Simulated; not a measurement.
# Si₂Ge (singlet): wB97M-V, B2PLYP, RKS PBE0, RPA-PBE over vertical spin and charge gaps and displaced geometries, cc-pVDZ, part 2 of 2

Gaussian basis; cc-pVDZ, all electrons in the functionals, frozen cores in the correlation of double hybrids and RPA.

## (13) RKS PBE0, displaced geometry v1

Contents of in.yaml:

```yaml
crystal:
  periodic: [false, false, false]
  atoms:
    - {symbol: Ge, position_ang: [-0.010095, -0.181008, 1.011791]}
    - {symbol: Si, position_ang: [-0.010928, 1.162102, -0.775503]}
    - {symbol: Si, position_ang: [0.037036, -0.693945, -1.841381]}
basis:
  gaussian: {orbitals: cc-pVDZ}
hamiltonian: {xc: {name: PBE0}}
```

Run with:

```bash
dft run in.yaml --threads 1 --pin off --events-out ev --progress --plain --max-ram 2393MiB
```

Standard output:

```text
Functional definition: PBE0
  name "PBE0"
  cite "Adamo & Barone, J. Chem. Phys. 110, 6158 (1999) doi:10.1063/1.478522"
  cite "Perdew, Burke & Ernzerhof, Phys. Rev. Lett. 77, 3865 (1996) doi:10.1103/PhysRevLett.77.3865"
  parent pbe
  parameter a = 0.25
  parameter kappa = 0.804
  parameter beta = 0.06672455060314922
  exchange = (1 - a)*pbe_x(kappa = kappa, mu = beta*pi^2/3) + a*exact_x
  correlation = pbe_c(beta = beta)
699 factors; integrals over basis functions are off by at most 8.3e-4 eV
mean field evaluation 1: about -72255.2771 eV, gradient 1.6e1 eV
mean field evaluation 2: about -72252.2669 eV, gradient 3.0e1 eV
mean field evaluation 4: about -72256.3348 eV, gradient 2.1e0 eV
mean field evaluation 8: about -72256.4047 eV, gradient 3.5e-1 eV
mean field evaluation 16: about -72256.4054 eV, gradient 1.0e-4 eV
mean field -72256.40539984 eV, -2655.3739212935 hartree, gradient 1.1e-5 eV, S^2 0.000000; 0 other end points of the search recorded, 0 dependent functions left out
reference -72256.40542019 eV, -2655.3739220412 hartree; 30, 30 occupied and 33, 33 virtual orbitals, 699 factors
Total energy: -72256.40542019 eV, -2655.3739220412 hartree
```

It took 2.1 s on 1 thread of Arm Neoverse V2, shared host.

From charge 0, singlet: +1.5 kJ/mol.

## (14) RKS PBE0, displaced geometry v2

Contents of in.yaml:

```yaml
crystal:
  periodic: [false, false, false]
  atoms:
    - {symbol: Ge, position_ang: [0.055191, -0.171698, 0.994364]}
    - {symbol: Si, position_ang: [-0.109683, 1.195929, -0.770183]}
    - {symbol: Si, position_ang: [-0.033063, -0.751852, -1.801628]}
basis:
  gaussian: {orbitals: cc-pVDZ}
hamiltonian: {xc: {name: PBE0}}
```

Same command.

Standard output:

```text
Functional definition: PBE0
  name "PBE0"
  cite "Adamo & Barone, J. Chem. Phys. 110, 6158 (1999) doi:10.1063/1.478522"
  cite "Perdew, Burke & Ernzerhof, Phys. Rev. Lett. 77, 3865 (1996) doi:10.1103/PhysRevLett.77.3865"
  parent pbe
  parameter a = 0.25
  parameter kappa = 0.804
  parameter beta = 0.06672455060314922
  exchange = (1 - a)*pbe_x(kappa = kappa, mu = beta*pi^2/3) + a*exact_x
  correlation = pbe_c(beta = beta)
699 factors; integrals over basis functions are off by at most 8.3e-4 eV
mean field evaluation 1: about -72255.4665 eV, gradient 1.5e1 eV
mean field evaluation 2: about -72254.0621 eV, gradient 2.3e1 eV
mean field evaluation 4: about -72256.3655 eV, gradient 1.4e0 eV
mean field evaluation 8: about -72256.4205 eV, gradient 4.9e-2 eV
mean field evaluation 16: about -72256.4206 eV, gradient 1.4e-5 eV
mean field -72256.42055271 eV, -2655.3744781511 hartree, gradient 1.3e-5 eV, S^2 0.000000; 0 other end points of the search recorded, 0 dependent functions left out
reference -72256.42057313 eV, -2655.3744789014 hartree; 30, 30 occupied and 33, 33 virtual orbitals, 699 factors
Total energy: -72256.42057313 eV, -2655.3744789014 hartree
```

Wall time 2.1 s (1 thread of Arm Neoverse V2, shared host).

From charge 0, singlet: 0.0 kJ/mol.

## (15) RPA-PBE, charge 0, singlet

Contents of in.yaml:

```yaml
crystal:
  periodic: [false, false, false]
  atoms:
    - {symbol: Ge, position_ang: [0.000000, -0.175116, 0.997636]}
    - {symbol: Si, position_ang: [0.000000, 1.184137, -0.778505]}
    - {symbol: Si, position_ang: [0.000000, -0.731220, -1.801770]}
basis:
  gaussian: {orbitals: cc-pVDZ}
magnetization: {spin_polarized: true, initial_magnetization: 0}
hamiltonian: {xc: {name: PBE}}
correlation: {method: rpa, electrons: outside_noble_gas}
```

The command is unchanged.

Standard output (excerpt; [...] marks lines left out):

```text
Functional definition: PBE
  name "PBE"
  cite "Perdew, Burke & Ernzerhof, Phys. Rev. Lett. 77, 3865 (1996) doi:10.1103/PhysRevLett.77.3865"
  parent pbe
[...]
699 factors; integrals over basis functions are off by at most 8.2e-4 eV
[...]
mean field -72253.91158327 eV, -2655.2822752250 hartree, gradient 2.9e-6 eV, S^2 0.000000; 10 other end points of the search recorded, 0 dependent functions left out
24 core orbitals not correlated: weight in the atoms' cores, before any rotation towards them, 0.999 or more for the frozen orbitals, at most 0.000 for the correlated occupied ones
reference -72193.58932890 eV, -2653.0654732647 hartree; 6, 6 occupied and 33, 33 virtual orbitals, 699 factors
Total energy: -72205.57945575 eV, -2653.5061022993 hartree
```

Run time: 16 s. Hardware: 1 thread of Arm Neoverse V2, shared host.

From the report: ⟨S²⟩ of the determinant 0.000 (pure singlet: 0.00).

## (16) RPA-PBE, charge 0, triplet

in.yaml: that of step 15 with these lines changed.

```diff
@@ -8,3 +8,3 @@
   gaussian: {orbitals: cc-pVDZ}
-magnetization: {spin_polarized: true, initial_magnetization: 0}
+magnetization: {spin_polarized: true, initial_magnetization: 2}
 hamiltonian: {xc: {name: PBE}}
```

The command is unchanged.

Standard output (excerpt; [...] marks lines left out):

```text
Functional definition: PBE
  name "PBE"
  cite "Perdew, Burke & Ernzerhof, Phys. Rev. Lett. 77, 3865 (1996) doi:10.1103/PhysRevLett.77.3865"
  parent pbe
[...]
699 factors; integrals over basis functions are off by at most 8.2e-4 eV
[...]
mean field -72253.20263244 eV, -2655.2562217625 hartree, gradient 5.4e-6 eV, S^2 2.004098; 14 other end points of the search recorded, 0 dependent functions left out
24 core orbitals not correlated: weight in the atoms' cores, before any rotation towards them, 0.999 or more for the frozen orbitals, at most 0.001 for the correlated occupied ones
reference -72193.19025551 eV, -2653.0508075880 hartree; 7, 5 occupied and 32, 34 virtual orbitals, 699 factors
Total energy: -72204.73691125 eV, -2653.4751393599 hartree
```

Run time: 23 s. Hardware: 1 thread of Arm Neoverse V2, shared host.

From the report: ⟨S²⟩ of the determinant 2.004 (pure triplet: 2.00).

From charge 0, singlet: +81.3 kJ/mol.

## (17) RPA-PBE, charge 1, doublet

in.yaml: that of step 16 with these lines changed.

```diff
@@ -8,3 +8,4 @@
   gaussian: {orbitals: cc-pVDZ}
-magnetization: {spin_polarized: true, initial_magnetization: 2}
+total_charge: 1
+magnetization: {spin_polarized: true, initial_magnetization: 1}
 hamiltonian: {xc: {name: PBE}}
```

Launched as before.

Standard output (excerpt; [...] marks lines left out):

```text
Functional definition: PBE
  name "PBE"
  cite "Perdew, Burke & Ernzerhof, Phys. Rev. Lett. 77, 3865 (1996) doi:10.1103/PhysRevLett.77.3865"
  parent pbe
[...]
699 factors; integrals over basis functions are off by at most 8.2e-4 eV
[...]
mean field -72245.88961070 eV, -2654.9874731704 hartree, gradient 9.7e-6 eV, S^2 0.766601; 13 other end points of the search recorded, 0 dependent functions left out
24 core orbitals not correlated: weight in the atoms' cores, before any rotation towards them, 0.999 or more for the frozen orbitals, at most 0.001 for the correlated occupied ones
reference -72186.26829433 eV, -2652.7964302066 hartree; 6, 5 occupied and 33, 34 virtual orbitals, 699 factors
Total energy: -72197.55275784 eV, -2653.2111265918 hartree
```

Run time: 23 s. Hardware: 1 thread of Arm Neoverse V2, shared host.

From the report: ⟨S²⟩ of the determinant 0.767 (pure doublet: 0.75).

From charge 0, singlet: +774.5 kJ/mol.

## (18) RPA-PBE, displaced geometry v1

Contents of in.yaml:

```yaml
crystal:
  periodic: [false, false, false]
  atoms:
    - {symbol: Ge, position_ang: [-0.010095, -0.181008, 1.011791]}
    - {symbol: Si, position_ang: [-0.010928, 1.162102, -0.775503]}
    - {symbol: Si, position_ang: [0.037036, -0.693945, -1.841381]}
basis:
  gaussian: {orbitals: cc-pVDZ}
magnetization: {spin_polarized: true, initial_magnetization: 0}
hamiltonian: {xc: {name: PBE}}
correlation: {method: rpa, electrons: outside_noble_gas}
```

Launched as before.

Standard output (excerpt; [...] marks lines left out):

```text
Functional definition: PBE
  name "PBE"
  cite "Perdew, Burke & Ernzerhof, Phys. Rev. Lett. 77, 3865 (1996) doi:10.1103/PhysRevLett.77.3865"
  parent pbe
[...]
699 factors; integrals over basis functions are off by at most 8.3e-4 eV
[...]
mean field -72253.89760118 eV, -2655.2817613925 hartree, gradient 6.9e-6 eV, S^2 0.000000; 11 other end points of the search recorded, 0 dependent functions left out
24 core orbitals not correlated: weight in the atoms' cores, before any rotation towards them, 0.999 or more for the frozen orbitals, at most 0.000 for the correlated occupied ones
reference -72193.56431334 eV, -2653.0645539599 hartree; 6, 6 occupied and 33, 33 virtual orbitals, 699 factors
Total energy: -72205.54765766 eV, -2653.5049337409 hartree
```

It took 17 s on 1 thread of Arm Neoverse V2, shared host.

From the report: ⟨S²⟩ of the determinant 0.000 (pure singlet: 0.00).

From charge 0, singlet: +3.1 kJ/mol.

## (19) RPA-PBE, displaced geometry v2

Contents of in.yaml:

```yaml
crystal:
  periodic: [false, false, false]
  atoms:
    - {symbol: Ge, position_ang: [0.055191, -0.171698, 0.994364]}
    - {symbol: Si, position_ang: [-0.109683, 1.195929, -0.770183]}
    - {symbol: Si, position_ang: [-0.033063, -0.751852, -1.801628]}
basis:
  gaussian: {orbitals: cc-pVDZ}
magnetization: {spin_polarized: true, initial_magnetization: 0}
hamiltonian: {xc: {name: PBE}}
correlation: {method: rpa, electrons: outside_noble_gas}
```

The command is unchanged.

Standard output (excerpt; [...] marks lines left out):

```text
Functional definition: PBE
  name "PBE"
  cite "Perdew, Burke & Ernzerhof, Phys. Rev. Lett. 77, 3865 (1996) doi:10.1103/PhysRevLett.77.3865"
  parent pbe
[...]
699 factors; integrals over basis functions are off by at most 8.3e-4 eV
[...]
mean field -72253.92117778 eV, -2655.2826278167 hartree, gradient 2.9e-6 eV, S^2 0.000000; 12 other end points of the search recorded, 0 dependent functions left out
24 core orbitals not correlated: weight in the atoms' cores, before any rotation towards them, 0.999 or more for the frozen orbitals, at most 0.000 for the correlated occupied ones
reference -72193.58124515 eV, -2653.0651761923 hartree; 6, 6 occupied and 33, 33 virtual orbitals, 699 factors
Total energy: -72205.60491051 eV, -2653.5070377443 hartree
```

It took 19 s on 1 thread of Arm Neoverse V2, shared host.

From the report: ⟨S²⟩ of the determinant 0.000 (pure singlet: 0.00).

From charge 0, singlet: -2.5 kJ/mol.

## (20) Against the wave-function levels

No level is safe as a reference over these points; UCCSD(T) serves as a yardstick only. It comes from earlier runs at the same points. Energies in kJ/mol, counted from charge 0, singlet; blanks weren't run or aren't comparable.

| level | singlet to triplet | ionisation to the doublet cation | displacement v1 | displacement v2 |
| --- | --- | --- | --- | --- |
| UCCSD(T) | 72.6 |  | 1.9 | -1.1 |
| wB97M-V | 84.7 | 780.5 | 2.2 | 0.3 |
| B2PLYP | 71.8 | 770.2 | -2.0 | 0.4 |
| RKS PBE0 |  |  | 1.5 | 0.0 |
| RPA-PBE | 81.3 | 774.5 | 3.1 | -2.5 |

Largest miss and mean time a point (UCCSD(T) took 94 s a point; shared hosts):

| level | largest miss (kJ/mol) | where | time a point |
| --- | --- | --- | --- |
| wB97M-V | +12.1 | singlet to triplet | 38 s |
| B2PLYP | -3.9 | displacement v1 | 21 s |
| RKS PBE0 | +1.1 | displacement v2 | 2.1 s |
| RPA-PBE | +8.7 | singlet to triplet | 20 s |

## (21) Summary of results

This closing draws on all 2 parts.

```
                    quantity                              value
singlet to triplet, UCCSD(T)                        72.6 kJ/mol
   displacement v1, UCCSD(T)                         1.9 kJ/mol
   displacement v2, UCCSD(T)                        -1.1 kJ/mol
       largest miss, wB97M-V  +12.1 kJ/mol (singlet to triplet)
        largest miss, B2PLYP      -3.9 kJ/mol (displacement v1)
      largest miss, RKS PBE0      +1.1 kJ/mol (displacement v2)
       largest miss, RPA-PBE   +8.7 kJ/mol (singlet to triplet)
```

In words: Misses are known at 3 of 4 points at best, and only functionals with that many are ranked. Of the functionals, B2PLYP keep the smallest largest miss at the points compared (at most 3.9 kJ/mol) and wB97M-V strays most (12.1 kJ/mol, at singlet to triplet). Functionals and the yardstick converge differently with the basis, so part of each miss in cc-pVDZ is the basis. The yardstick itself may be off where one determinant is a poor start.
